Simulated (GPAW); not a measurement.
Runs of GPAW 26.7.0 on NaAlO3. It takes space group Pm-3m (No. 221, cubic). Conventional cell: a = 3.754 Å, b = 3.754 Å, c = 3.754 Å, α = 90.00°, β = 90.00°, γ = 90.00°. Al (site symmetry m-3m) has 6 O at 1.88 Å as nearest neighbours. Na (site symmetry m-3m) is surrounded by 12 O at 2.65 Å. O (site symmetry 4/mmm) is surrounded by 2 Al at 1.88 Å. The cell comes from a database or a generator and needn't be the stable form of this composition.

| task | level | potentials or basis | cell | k mesh | cutoff (eV) | maxiter | optimizer | fmax | max steps | convergence | gap on the mesh (eV) | pressure (GPa) | relaxed volume (Å³/atom) |
| --- | --- | --- | --- | --- | --- | --- | --- | --- | --- | --- | --- | --- | --- |
| relaxation of cell and atoms | PBEsol | PAW data sets generated in the run's folder for this functional, pw | relaxed | 7 × 7 × 7 | 800 | 150 | BFGS | 0.02 eV/Å | 60 | density=1e-05 forces=0.0001 | none | 0.1 | 10.24 |
| relaxation of cell and atoms | PBEsol+D3(BJ) | PAW data sets generated in the run's folder for this functional, pw | relaxed | 7 × 7 × 7 | 800 | 150 | BFGS | 0.02 eV/Å | 60 | density=1e-05 forces=0.0001 | none | 0.0 | 10.07 |
| single point | LDA | the program's PAW data sets (release 1.2.1) made for this functional, pw | as given | 6 × 6 × 6 | 600 | 120 | - | - | - | default | none | -14.3 | - |
| band structure | LDA | the program's PAW data sets (release 1.2.1) made for this functional, pw | as given | 7 × 7 × 7 | 800 | 150 | - | - | - | - | - | -9.1 | - |
| band structure | r2SCAN | GPAW PAW data sets (gpaw-data 1.2.1), pw | as given | 7 × 7 × 7 | 800 | 150 | - | - | - | - | - | (a) | - |
| relaxation of cell and atoms | PBEsol+D4 | PAW data sets generated in the run's folder for this functional, pw | relaxed | 7 × 7 × 7 | 800 | 150 | BFGS | 0.02 eV/Å | 60 | density=1e-05 forces=0.0001 | none | 0.2 | (b) |
| relaxation of cell and atoms | PBEsol+D3(BJ)+ATM | PAW data sets generated in the run's folder for this functional, pw | relaxed | 7 × 7 × 7 | 800 | 150 | BFGS | 0.02 eV/Å | 60 | density=1e-05 forces=0.0001 | none | 0.0 | 10.10 |

Alike in all rows: no spin polarisation; smearing fermi-dirac 0.05 eV.

Question: Estimate the missing entries.

Answer: (a) -5.4; (b) 10.15.

Caveats: the real-space grid changes only in steps as the cell moves (some runs); pairwise dispersion overbinds metals, which lowers pressure and volume (some runs); the cutoff is short for stress and forces, so pressures can be off by a GPa or more (some runs); the PAW data sets were made with another functional, which shifts forces and pressure a little (some runs).

A k mesh can miss the band edges.

A gap of «none» marks a metal or a gap under the smearing width.

Not every run made on this cell is shown here.

Run times: 7 timed runs behind this (inputs of 5 atoms) needed 15 s to 2.7 min of wall time each (median 65 s), on one thread of Arm Neoverse V1 or Arm Neoverse V2. Of these: LDA single point, 15 s; PBEsol cell relaxation, 51 s; PBEsol+D4 cell relaxation, 57 s; PBEsol+D3(BJ) cell relaxation, 65 s; LDA band structure, 68 s; r2SCAN band structure, 2.7 min. Each time covers all that its run computed. The hosts were shared with other jobs.
